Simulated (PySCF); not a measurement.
**Sb2: the SCF solver's settings**

Aim: find out which solver settings change the answer for Sb2.

Method: method and basis as typed in the scripts; program: PySCF 2.14.0.

6 further runs of the same task are left out: 2 for a known fault of the program, 4 that didn't finish.

**1. Starting geometry**

Sb2: 2 atoms, charge 0, spin multiplicity 1.

Bond lengths: Sb1–Sb2 2.730 Å.

**2. The run that the others are compared with**

Contents of input.py:

```python
from pyscf import gto, dft

mol = gto.M(
    atom='Sb 0 0 0; Sb 0 0 2.73',
    basis='sbkjc',
    ecp={'Sb': 'sbkjc'},
    charge=0,
    spin=0,
    symmetry=True,
    verbose=4,
)
mf = dft.RKS(mol, xc='lc_wpbe')
mf.kernel()
mf.mulliken_pop()
mf.dip_moment()
print('orbital energies (hartree):', mf.mo_energy[..., max(0, mol.nelec[1]-3):mol.nelec[0]+3].round(4))
```

Started as:

```console
$ OMP_NUM_THREADS=1 python input.py
```

Its log is not repeated here.

It gives: E(SCF) = -10.866891 Eh, 6 cycles, μ = 0.00 D.

The bond length is a typed value, not an optimised one.

**3. DIIS space 12**

Edit 1 changes DIIS space: default → 12.

Changes to input.py since step 2:

```diff
@@ -12,2 +12,3 @@
 mf = dft.RKS(mol, xc='lc_wpbe')
+mf.diis_space = 12
 mf.kernel()
```

Started as:

```console
$ OMP_NUM_THREADS=1 python input.py
```

Standard output, cut to the lines that bear on the results:

```text
[lines on the frontier levels of each cycle are left out]
PySCF version 2.14.0

[INPUT] verbose = 4
[INPUT] num. atoms = 2
[INPUT] num. electrons = 10
[INPUT] charge = 0
[INPUT] spin (= nelec alpha-beta = 2S) = 0
[INPUT] symmetry True subgroup None
[INPUT] Mole.unit = angstrom
[INPUT] Symbol           X                Y                Z      unit          X                Y                Z       unit  Magmom
[INPUT]  1 Sb     0.000000000000   0.000000000000   0.000000000000 AA    0.000000000000   0.000000000000   0.000000000000 Bohr   0.0
[INPUT]  2 Sb     0.000000000000   0.000000000000   2.730000000000 AA    0.000000000000   0.000000000000   5.158952320063 Bohr   0.0

nuclear repulsion = 4.84594515494506
point group symmetry = Dooh
symmetry origin: [0.         0.         2.57947616]
symmetry axis x: [1. 0. 0.]
symmetry axis y: [0. 1. 0.]
symmetry axis z: [0. 0. 1.]
num. orbitals of irrep A1g = 4
num. orbitals of irrep E1gx = 2
num. orbitals of irrep E1gy = 2
num. orbitals of irrep A1u = 4
num. orbitals of irrep E1uy = 2
num. orbitals of irrep E1ux = 2
number of shells = 8
number of NR pGTOs = 40
number of NR cGTOs = 16
basis = sbkjc
ecp = {'Sb': 'sbkjc'}

******** <class 'pyscf.dft.rks_symm.SymAdaptedRKS'> ********
method = SymAdaptedRKS
initial guess = minao
damping factor = 0
level_shift factor = 0
DIIS = <class 'pyscf.scf.diis.CDIIS'>
diis_start_cycle = 1
diis_space = 12
diis_damp = 0
SCF conv_tol = 1e-09
SCF conv_tol_grad = None
SCF max_cycles = 50
direct_scf = True
direct_scf_tol = 1e-13
XC library pyscf.dft.libxc version 7.0.0
    S. Lehtola, C. Steigemann, M. J.T. Oliveira, and M. A.L. Marques.,  SoftwareX 7, 1–5 (2018)
XC functionals = lc_wpbe
    O. A. Vydrov and G. E. Scuseria.,  J. Chem. Phys. 125, 234109 (2006)
radial grids:
    Treutler-Ahlrichs [JCP 102, 346 (1995); DOI:10.1063/1.469408] (M4) radial grids

becke partition: Becke, JCP 88, 2547 (1988); DOI:10.1063/1.454033
pruning grids: <function nwchem_prune>
grids dens level: 3
symmetrized grids: True
atomic radii adjust function: <function treutler_atomic_radii_adjust>
small_rho_cutoff = 0
Freeze 0 electrons in irreps []
    10 free electrons in irreps A1g E1gx E1gy A1u E1uy E1ux
Set gradient conv threshold to 3.16228e-05
Initial guess from minao.
tot grids = 43920
init E= -10.3360463184751
cycle= 1 E= -10.8656161605074  delta_E= -0.53  |g|= 0.0397  |ddm|= 2.23
cycle= 2 E= -10.866830055058  delta_E= -0.00121  |g|= 0.00789  |ddm|= 0.139
cycle= 3 E= -10.8668889276575  delta_E= -5.89e-05  |g|= 0.00116  |ddm|= 0.0341
cycle= 4 E= -10.8668905565299  delta_E= -1.63e-06  |g|= 0.000167  |ddm|= 0.00602
cycle= 5 E= -10.8668905905097  delta_E= -3.4e-08  |g|= 1.5e-05  |ddm|= 0.000987
cycle= 6 E= -10.8668905907533  delta_E= -2.44e-10  |g|= 5.08e-07  |ddm|= 8.91e-05
Extra cycle  E= -10.8668905907535  delta_E= -1.6e-13  |g|= 8.69e-08  |ddm|= 1.35e-06
converged SCF energy = -10.8668905907535
 ** Mulliken pop  **
pop of  0 Sb 5s           1.68053
pop of  0 Sb 6s           0.30042
pop of  0 Sb 5px          0.73134
pop of  0 Sb 5py          0.73134
pop of  0 Sb 5pz          0.95434
pop of  0 Sb 6px          0.26866
pop of  0 Sb 6py          0.26866
pop of  0 Sb 6pz          0.06471
pop of  1 Sb 5s           1.68053
pop of  1 Sb 6s           0.30042
pop of  1 Sb 5px          0.73134
pop of  1 Sb 5py          0.73134
pop of  1 Sb 5pz          0.95434
pop of  1 Sb 6px          0.26866
pop of  1 Sb 6py          0.26866
pop of  1 Sb 6pz          0.06471
 ** Mulliken atomic charges  **
charge of    0Sb =     -0.00000
charge of    1Sb =     -0.00000
Dipole moment(X, Y, Z, Debye):  0.00000,  0.00000, -0.00000
orbital energies (hartree): [-0.3483 -0.3127 -0.3127 -0.0714 -0.0714  0.0323]
```

Wall time 1.1 s (1 thread of Arm Neoverse V1, shared host).

Result: E(SCF) = -10.866891 Eh (no change), 6 cycles, μ = 0.00 D.

**4. Initial guess 1e**

Edit 2 changes initial guess: minao → 1e.

Changes to input.py since step 2:

```diff
@@ -12,2 +12,3 @@
 mf = dft.RKS(mol, xc='lc_wpbe')
+mf.init_guess = '1e'
 mf.kernel()
```

Started as:

```console
$ OMP_NUM_THREADS=1 python input.py
```

Standard output:

```text
PySCF version 2.14.0

[INPUT] verbose = 4
[INPUT] num. atoms = 2
[INPUT] num. electrons = 10
[INPUT] charge = 0
[INPUT] spin (= nelec alpha-beta = 2S) = 0
[INPUT] symmetry True subgroup None
[INPUT] Mole.unit = angstrom
[INPUT] Symbol           X                Y                Z      unit          X                Y                Z       unit  Magmom
[INPUT]  1 Sb     0.000000000000   0.000000000000   0.000000000000 AA    0.000000000000   0.000000000000   0.000000000000 Bohr   0.0
[INPUT]  2 Sb     0.000000000000   0.000000000000   2.730000000000 AA    0.000000000000   0.000000000000   5.158952320063 Bohr   0.0

nuclear repulsion = 4.84594515494506
point group symmetry = Dooh
symmetry origin: [0.         0.         2.57947616]
symmetry axis x: [1. 0. 0.]
symmetry axis y: [0. 1. 0.]
symmetry axis z: [0. 0. 1.]
num. orbitals of irrep A1g = 4
num. orbitals of irrep E1gx = 2
num. orbitals of irrep E1gy = 2
num. orbitals of irrep A1u = 4
num. orbitals of irrep E1uy = 2
num. orbitals of irrep E1ux = 2
number of shells = 8
number of NR pGTOs = 40
number of NR cGTOs = 16
basis = sbkjc
ecp = {'Sb': 'sbkjc'}

******** <class 'pyscf.dft.rks_symm.SymAdaptedRKS'> ********
method = SymAdaptedRKS
initial guess = 1e
damping factor = 0
level_shift factor = 0
DIIS = <class 'pyscf.scf.diis.CDIIS'>
diis_start_cycle = 1
diis_space = 8
diis_damp = 0
SCF conv_tol = 1e-09
SCF conv_tol_grad = None
SCF max_cycles = 50
direct_scf = True
direct_scf_tol = 1e-13
XC library pyscf.dft.libxc version 7.0.0
    S. Lehtola, C. Steigemann, M. J.T. Oliveira, and M. A.L. Marques.,  SoftwareX 7, 1–5 (2018)
XC functionals = lc_wpbe
    O. A. Vydrov and G. E. Scuseria.,  J. Chem. Phys. 125, 234109 (2006)
radial grids:
    Treutler-Ahlrichs [JCP 102, 346 (1995); DOI:10.1063/1.469408] (M4) radial grids

becke partition: Becke, JCP 88, 2547 (1988); DOI:10.1063/1.454033
pruning grids: <function nwchem_prune>
grids dens level: 3
symmetrized grids: True
atomic radii adjust function: <function treutler_atomic_radii_adjust>
small_rho_cutoff = 0
Freeze 0 electrons in irreps []
    10 free electrons in irreps A1g E1gx E1gy A1u E1uy E1ux
Set gradient conv threshold to 3.16228e-05
Initial guess from hcore.
HOMO (A1g) = -2.50919044450732  LUMO (E1gy) = -2.43738334940699  gap/eV = 1.95397
tot grids = 43920
init E= -10.3674729036142
HOMO (E1ux) = -0.176802027469201  LUMO (E1gy) = 0.0255811415543498  gap/eV = 5.50713
cycle= 1 E= -10.8604797856645  delta_E= -0.493  |g|= 0.0815  |ddm|= 3.12
HOMO (E1ux) = -0.299782748037685  LUMO (E1gy) = -0.0595402038373416  gap/eV = 6.53733
cycle= 2 E= -10.8666208557154  delta_E= -0.00614  |g|= 0.0162  |ddm|= 0.296
HOMO (E1ux) = -0.31354430489248  LUMO (E1gy) = -0.0720323164349394  gap/eV = 6.57188
cycle= 3 E= -10.8668849092183  delta_E= -0.000264  |g|= 0.00215  |ddm|= 0.0717
HOMO (E1ux) = -0.312757528236874  LUMO (E1gy) = -0.0714955323421016  gap/eV = 6.56507
cycle= 4 E= -10.8668904537469  delta_E= -5.54e-06  |g|= 0.000342  |ddm|= 0.0108
HOMO (E1ux) = -0.312715427372989  LUMO (E1gy) = -0.0714433457112408  gap/eV = 6.56535
cycle= 5 E= -10.8668905902329  delta_E= -1.36e-07  |g|= 2.23e-05  |ddm|= 0.00216
HOMO (E1ux) = -0.312714608387133  LUMO (E1gy) = -0.0714453758044344  gap/eV = 6.56527
cycle= 6 E= -10.8668905907502  delta_E= -5.17e-10  |g|= 1.76e-06  |ddm|= 0.000124
HOMO (E1ux) = -0.312715196486653  LUMO (E1gy) = -0.0714458644892217  gap/eV = 6.56527
Extra cycle  E= -10.8668905907533  delta_E= -3.08e-12  |g|= 4.28e-07  |ddm|= 6.25e-06
converged SCF energy = -10.8668905907533
 ** Mulliken pop  **
pop of  0 Sb 5s           1.68053
pop of  0 Sb 6s           0.30042
pop of  0 Sb 5px          0.73134
pop of  0 Sb 5py          0.73134
pop of  0 Sb 5pz          0.95434
pop of  0 Sb 6px          0.26866
pop of  0 Sb 6py          0.26866
pop of  0 Sb 6pz          0.06471
pop of  1 Sb 5s           1.68053
pop of  1 Sb 6s           0.30042
pop of  1 Sb 5px          0.73134
pop of  1 Sb 5py          0.73134
pop of  1 Sb 5pz          0.95434
pop of  1 Sb 6px          0.26866
pop of  1 Sb 6py          0.26866
pop of  1 Sb 6pz          0.06471
 ** Mulliken atomic charges  **
charge of    0Sb =     -0.00000
charge of    1Sb =     -0.00000
Dipole moment(X, Y, Z, Debye):  0.00000,  0.00000, -0.00000
orbital energies (hartree): [-0.3483 -0.3127 -0.3127 -0.0714 -0.0714  0.0323]
```

Wall time 1.1 s (1 thread of Arm Neoverse V1, shared host).

Outcome: E(SCF) = -10.866891 Eh (no change), 6 cycles, μ = 0.00 D.

**5. Point-group symmetry off**

Edit 3 changes point-group symmetry: on → off.

Changes to input.py since step 2:

```diff
@@ -8,3 +8,2 @@
     spin=0,
-    symmetry=True,
     verbose=4,
```

Started as:

```console
$ OMP_NUM_THREADS=1 python input.py
```

Standard output:

```text
PySCF version 2.14.0

[INPUT] verbose = 4
[INPUT] num. atoms = 2
[INPUT] num. electrons = 10
[INPUT] charge = 0
[INPUT] spin (= nelec alpha-beta = 2S) = 0
[INPUT] symmetry False subgroup None
[INPUT] Mole.unit = angstrom
[INPUT] Symbol           X                Y                Z      unit          X                Y                Z       unit  Magmom
[INPUT]  1 Sb     0.000000000000   0.000000000000   0.000000000000 AA    0.000000000000   0.000000000000   0.000000000000 Bohr   0.0
[INPUT]  2 Sb     0.000000000000   0.000000000000   2.730000000000 AA    0.000000000000   0.000000000000   5.158952320063 Bohr   0.0

nuclear repulsion = 4.84594515494506
number of shells = 8
number of NR pGTOs = 40
number of NR cGTOs = 16
basis = sbkjc
ecp = {'Sb': 'sbkjc'}

******** <class 'pyscf.dft.rks.RKS'> ********
method = RKS
initial guess = minao
damping factor = 0
level_shift factor = 0
DIIS = <class 'pyscf.scf.diis.CDIIS'>
diis_start_cycle = 1
diis_space = 8
diis_damp = 0
SCF conv_tol = 1e-09
SCF conv_tol_grad = None
SCF max_cycles = 50
direct_scf = True
direct_scf_tol = 1e-13
XC library pyscf.dft.libxc version 7.0.0
    S. Lehtola, C. Steigemann, M. J.T. Oliveira, and M. A.L. Marques.,  SoftwareX 7, 1–5 (2018)
XC functionals = lc_wpbe
    O. A. Vydrov and G. E. Scuseria.,  J. Chem. Phys. 125, 234109 (2006)
radial grids:
    Treutler-Ahlrichs [JCP 102, 346 (1995); DOI:10.1063/1.469408] (M4) radial grids

becke partition: Becke, JCP 88, 2547 (1988); DOI:10.1063/1.454033
pruning grids: <function nwchem_prune>
grids dens level: 3
symmetrized grids: False
atomic radii adjust function: <function treutler_atomic_radii_adjust>
small_rho_cutoff = 0
Set gradient conv threshold to 3.16228e-05
Initial guess from minao.
tot grids = 43920
init E= -10.3360463184751
  HOMO = -0.166002242779137  LUMO = -0.0723389774099753  gap/eV = 2.54871
cycle= 1 E= -10.8656161605074  delta_E= -0.53  |g|= 0.0397  |ddm|= 2.23
  HOMO = -0.316237951522486  LUMO = -0.0745746534723496  gap/eV = 6.57599
cycle= 2 E= -10.8668300550581  delta_E= -0.00121  |g|= 0.00789  |ddm|= 0.139
  HOMO = -0.312301614192495  LUMO = -0.0711164098455019  gap/eV = 6.56298
cycle= 3 E= -10.8668889276575  delta_E= -5.89e-05  |g|= 0.00116  |ddm|= 0.0341
  HOMO = -0.312755865291701  LUMO = -0.0714741319231362  gap/eV = 6.56561
cycle= 4 E= -10.8668905565299  delta_E= -1.63e-06  |g|= 0.000167  |ddm|= 0.00602
  HOMO = -0.312713953524642  LUMO = -0.0714432479184019  gap/eV = 6.56531
cycle= 5 E= -10.8668905905097  delta_E= -3.4e-08  |g|= 1.5e-05  |ddm|= 0.000987
  HOMO = -0.312715583752732  LUMO = -0.0714463305977403  gap/eV = 6.56527
cycle= 6 E= -10.8668905907533  delta_E= -2.44e-10  |g|= 5.08e-07  |ddm|= 8.91e-05
  HOMO = -0.312715346841174  LUMO = -0.0714460666971678  gap/eV = 6.56527
Extra cycle  E= -10.8668905907535  delta_E= -1.67e-13  |g|= 8.69e-08  |ddm|= 1.35e-06
converged SCF energy = -10.8668905907535
 ** Mulliken pop  **
pop of  0 Sb 5s           1.68053
pop of  0 Sb 6s           0.30042
pop of  0 Sb 5px          0.73134
pop of  0 Sb 5py          0.73134
pop of  0 Sb 5pz          0.95434
pop of  0 Sb 6px          0.26866
pop of  0 Sb 6py          0.26866
pop of  0 Sb 6pz          0.06471
pop of  1 Sb 5s           1.68053
pop of  1 Sb 6s           0.30042
pop of  1 Sb 5px          0.73134
pop of  1 Sb 5py          0.73134
pop of  1 Sb 5pz          0.95434
pop of  1 Sb 6px          0.26866
pop of  1 Sb 6py          0.26866
pop of  1 Sb 6pz          0.06471
 ** Mulliken atomic charges  **
charge of    0Sb =     -0.00000
charge of    1Sb =      0.00000
Dipole moment(X, Y, Z, Debye):  0.00000, -0.00000,  0.00000
orbital energies (hartree): [-0.3483 -0.3127 -0.3127 -0.0714 -0.0714  0.0323]
```

Wall time 1.1 s (1 thread of Arm Neoverse V1, shared host).

This run: E(SCF) = -10.866891 Eh (no change), 6 cycles, μ = 0.00 D.

**6. Smearing width 0.05 hartree**

Edit 4 changes smearing width: none → 0.05 hartree.

Changes to input.py since step 2:

```diff
@@ -1,2 +1,2 @@
-from pyscf import gto, dft
+from pyscf import gto, dft, scf
 
@@ -12,2 +12,3 @@
 mf = dft.RKS(mol, xc='lc_wpbe')
+mf = scf.addons.smearing_(mf, sigma=0.05, method='fermi')
 mf.kernel()
```

Started as:

```console
$ OMP_NUM_THREADS=1 python input.py
```

Standard output:

```text
PySCF version 2.14.0

[INPUT] verbose = 4
[INPUT] num. atoms = 2
[INPUT] num. electrons = 10
[INPUT] charge = 0
[INPUT] spin (= nelec alpha-beta = 2S) = 0
[INPUT] symmetry True subgroup None
[INPUT] Mole.unit = angstrom
[INPUT] Symbol           X                Y                Z      unit          X                Y                Z       unit  Magmom
[INPUT]  1 Sb     0.000000000000   0.000000000000   0.000000000000 AA    0.000000000000   0.000000000000   0.000000000000 Bohr   0.0
[INPUT]  2 Sb     0.000000000000   0.000000000000   2.730000000000 AA    0.000000000000   0.000000000000   5.158952320063 Bohr   0.0

nuclear repulsion = 4.84594515494506
point group symmetry = Dooh
symmetry origin: [0.         0.         2.57947616]
symmetry axis x: [1. 0. 0.]
symmetry axis y: [0. 1. 0.]
symmetry axis z: [0. 0. 1.]
num. orbitals of irrep A1g = 4
num. orbitals of irrep E1gx = 2
num. orbitals of irrep E1gy = 2
num. orbitals of irrep A1u = 4
num. orbitals of irrep E1uy = 2
num. orbitals of irrep E1ux = 2
number of shells = 8
number of NR pGTOs = 40
number of NR cGTOs = 16
basis = sbkjc
ecp = {'Sb': 'sbkjc'}

******** <class 'pyscf.scf.smearing.SmearingSymAdaptedRKS'> ********
method = SmearingSymAdaptedRKS
initial guess = minao
damping factor = 0
level_shift factor = 0
DIIS = <class 'pyscf.scf.diis.CDIIS'>
diis_start_cycle = 1
diis_space = 8
diis_damp = 0
SCF conv_tol = 1e-09
SCF conv_tol_grad = None
SCF max_cycles = 50
direct_scf = True
direct_scf_tol = 1e-13
XC library pyscf.dft.libxc version 7.0.0
    S. Lehtola, C. Steigemann, M. J.T. Oliveira, and M. A.L. Marques.,  SoftwareX 7, 1–5 (2018)
XC functionals = lc_wpbe
    O. A. Vydrov and G. E. Scuseria.,  J. Chem. Phys. 125, 234109 (2006)
radial grids:
    Treutler-Ahlrichs [JCP 102, 346 (1995); DOI:10.1063/1.469408] (M4) radial grids

becke partition: Becke, JCP 88, 2547 (1988); DOI:10.1063/1.454033
pruning grids: <function nwchem_prune>
grids dens level: 3
symmetrized grids: True
atomic radii adjust function: <function treutler_atomic_radii_adjust>
small_rho_cutoff = 0
Freeze 0 electrons in irreps []
    10 free electrons in irreps A1g E1gx E1gy A1u E1uy E1ux
Set gradient conv threshold to 3.16228e-05
Initial guess from minao.
tot grids = 43920
init E= -10.3360463184751
    sigma = 0.05  Optimized mu = -0.113230384014  entropy = 5.87318746865
    Total E(T) = -10.5875963807057  Free energy = -10.881255754138  E0 = -10.7344260674218
cycle= 1 E= -10.5875963807057  delta_E= -0.252  |g|= 0.0415  |ddm|= 1.98
    sigma = 0.05  Optimized mu = -0.204964179202  entropy = 4.37584572458
    Total E(T) = -10.6891738989772  Free energy = -10.907966185206  E0 = -10.7985700420916
cycle= 2 E= -10.6891738989772  delta_E= -0.102  |g|= 0.0149  |ddm|= 0.426
    sigma = 0.05  Optimized mu = -0.194580332511  entropy = 3.85343997744
    Total E(T) = -10.7191150717084  Free energy = -10.9117870705807  E0 = -10.8154510711445
cycle= 3 E= -10.7191150717084  delta_E= -0.0299  |g|= 0.0046  |ddm|= 0.108
    sigma = 0.05  Optimized mu = -0.193306752187  entropy = 3.44070785049
    Total E(T) = -10.7408080291553  Free energy = -10.9128434216797  E0 = -10.8268257254175
cycle= 4 E= -10.7408080291553  delta_E= -0.0217  |g|= 0.00105  |ddm|= 0.0774
    sigma = 0.05  Optimized mu = -0.192382500652  entropy = 3.37356321019
    Total E(T) = -10.7441860079832  Free energy = -10.9128641684925  E0 = -10.8285250882378
cycle= 5 E= -10.7441860079832  delta_E= -0.00338  |g|= 5.69e-05  |ddm|= 0.0132
    sigma = 0.05  Optimized mu = -0.192397038273  entropy = 3.37860314373
    Total E(T) = -10.743934095488  Free energy = -10.9128642526745  E0 = -10.8283991740813
cycle= 6 E= -10.743934095488  delta_E= 0.000252  |g|= 7.42e-06  |ddm|= 0.00091
    sigma = 0.05  Optimized mu = -0.192394337495  entropy = 3.37785570622
    Total E(T) = -10.7439714710401  Free energy = -10.9128642563511  E0 = -10.8284178636956
cycle= 7 E= -10.7439714710401  delta_E= -3.74e-05  |g|= 1.62e-06  |ddm|= 0.00014
    sigma = 0.05  Optimized mu = -0.19239353041  entropy = 3.37771162633
    Total E(T) = -10.7439786751249  Free energy = -10.9128642564416  E0 = -10.8284214657832
cycle= 8 E= -10.7439786751249  delta_E= -7.2e-06  |g|= 3.8e-08  |ddm|= 2.63e-05
    sigma = 0.05  Optimized mu = -0.192393504829  entropy = 3.37771503569
    Total E(T) = -10.7439785046572  Free energy = -10.9128642564416  E0 = -10.8284213805494
cycle= 9 E= -10.7439785046572  delta_E= 1.7e-07  |g|= 4.98e-09  |ddm|= 6.61e-07
    sigma = 0.05  Optimized mu = -0.192393506258  entropy = 3.37771515902
    Total E(T) = -10.7439784984907  Free energy = -10.9128642564416  E0 = -10.8284213774662
cycle= 10 E= -10.7439784984907  delta_E= 6.17e-09  |g|= 2.84e-09  |ddm|= 2.27e-08
    sigma = 0.05  Optimized mu = -0.19239350724  entropy = 3.37771524267
    Total E(T) = -10.7439784943084  Free energy = -10.9128642564416  E0 = -10.828421375375
cycle= 11 E= -10.7439784943084  delta_E= 4.18e-09  |g|= 1.34e-09  |ddm|= 1.59e-08
    sigma = 0.05  Optimized mu = -0.192393507163  entropy = 3.37771524078
    Total E(T) = -10.7439784944029  Free energy = -10.9128642564416  E0 = -10.8284213754222
cycle= 12 E= -10.7439784944029  delta_E= -9.45e-11  |g|= 1.26e-09  |ddm|= 1.43e-09
    sigma = 0.05  Optimized mu = -0.192393507463  entropy = 3.37771531054
    Total E(T) = -10.7439784909149  Free energy = -10.9128642564416  E0 = -10.8284213736782
Extra cycle  E= -10.7439784909149  delta_E= 3.49e-09  |g|= 3.37e-10  |ddm|= 1.24e-08
converged SCF energy = -10.7439784909149
 ** Mulliken pop  **
pop of  0 Sb 5s           1.68464
pop of  0 Sb 6s           0.29896
pop of  0 Sb 5px          0.73848
pop of  0 Sb 5py          0.73848
pop of  0 Sb 5pz          0.91792
pop of  0 Sb 6px          0.27875
pop of  0 Sb 6py          0.27875
pop of  0 Sb 6pz          0.06401
pop of  1 Sb 5s           1.68464
pop of  1 Sb 6s           0.29896
pop of  1 Sb 5px          0.73848
pop of  1 Sb 5py          0.73848
pop of  1 Sb 5pz          0.91792
pop of  1 Sb 6px          0.27875
pop of  1 Sb 6py          0.27875
pop of  1 Sb 6pz          0.06401
 ** Mulliken atomic charges  **
charge of    0Sb =     -0.00000
charge of    1Sb =     -0.00000
Dipole moment(X, Y, Z, Debye):  0.00000,  0.00000, -0.00000
orbital energies (hartree): [-0.3431 -0.2992 -0.2992 -0.094  -0.094   0.0272]
```

It took 1.6 s on 1 thread of Arm Neoverse V1, shared host.

Outcome: E(SCF) = -10.743978 Eh (+3.3446 eV from the base), 12 cycles, μ = 0.00 D.

The energy is that at the smeared occupations, without the entropy term.

**7. All runs together**

```
                        run  E(SCF) (hartree)  from base (eV)  cycles  gap (eV)
                       base        -10.866891               0       6      6.57
              DIIS space 12        -10.866891          0.0000       6      6.57
           initial guess 1e        -10.866891          0.0000       6      6.57
   point-group symmetry off        -10.866891          0.0000       6      6.57
smearing width 0.05 hartree        -10.743978         +3.3446      12       n/a
```

Wall time on 1 thread of Arm Neoverse V1, shared host, start-up included: base 1.1 s; DIIS space 12 1.1 s; initial guess 1e 1.1 s; point-group symmetry off 1.1 s; smearing width 0.05 hartree 1.6 s.

Distance from each run's final energy (log10 hartree) by cycle:

```
                        run  cycle 1  cycle 2  cycle 3  cycle 5  cycle 8  cycle 12
                       base     -2.9     -4.2     -5.8     -9.6     done      done
              DIIS space 12     -2.9     -4.2     -5.8     -9.6     done      done
           initial guess 1e     -2.2     -3.6     -5.2     -9.3     done      done
   point-group symmetry off     -2.9     -4.2     -5.8     -9.6     done      done
smearing width 0.05 hartree     -0.8     -1.3     -1.6     -3.7     -6.7      -8.5
```

In words: With DIIS space 12 or initial guess 1e or point-group symmetry off the SCF ends at the base energy. With DIIS space 12, initial guess 1e, point-group symmetry off the path hardly changes: 6 cycles against 6. The cycles with DIIS space 12 repeat those of the base digit for digit, so the setting never acted.
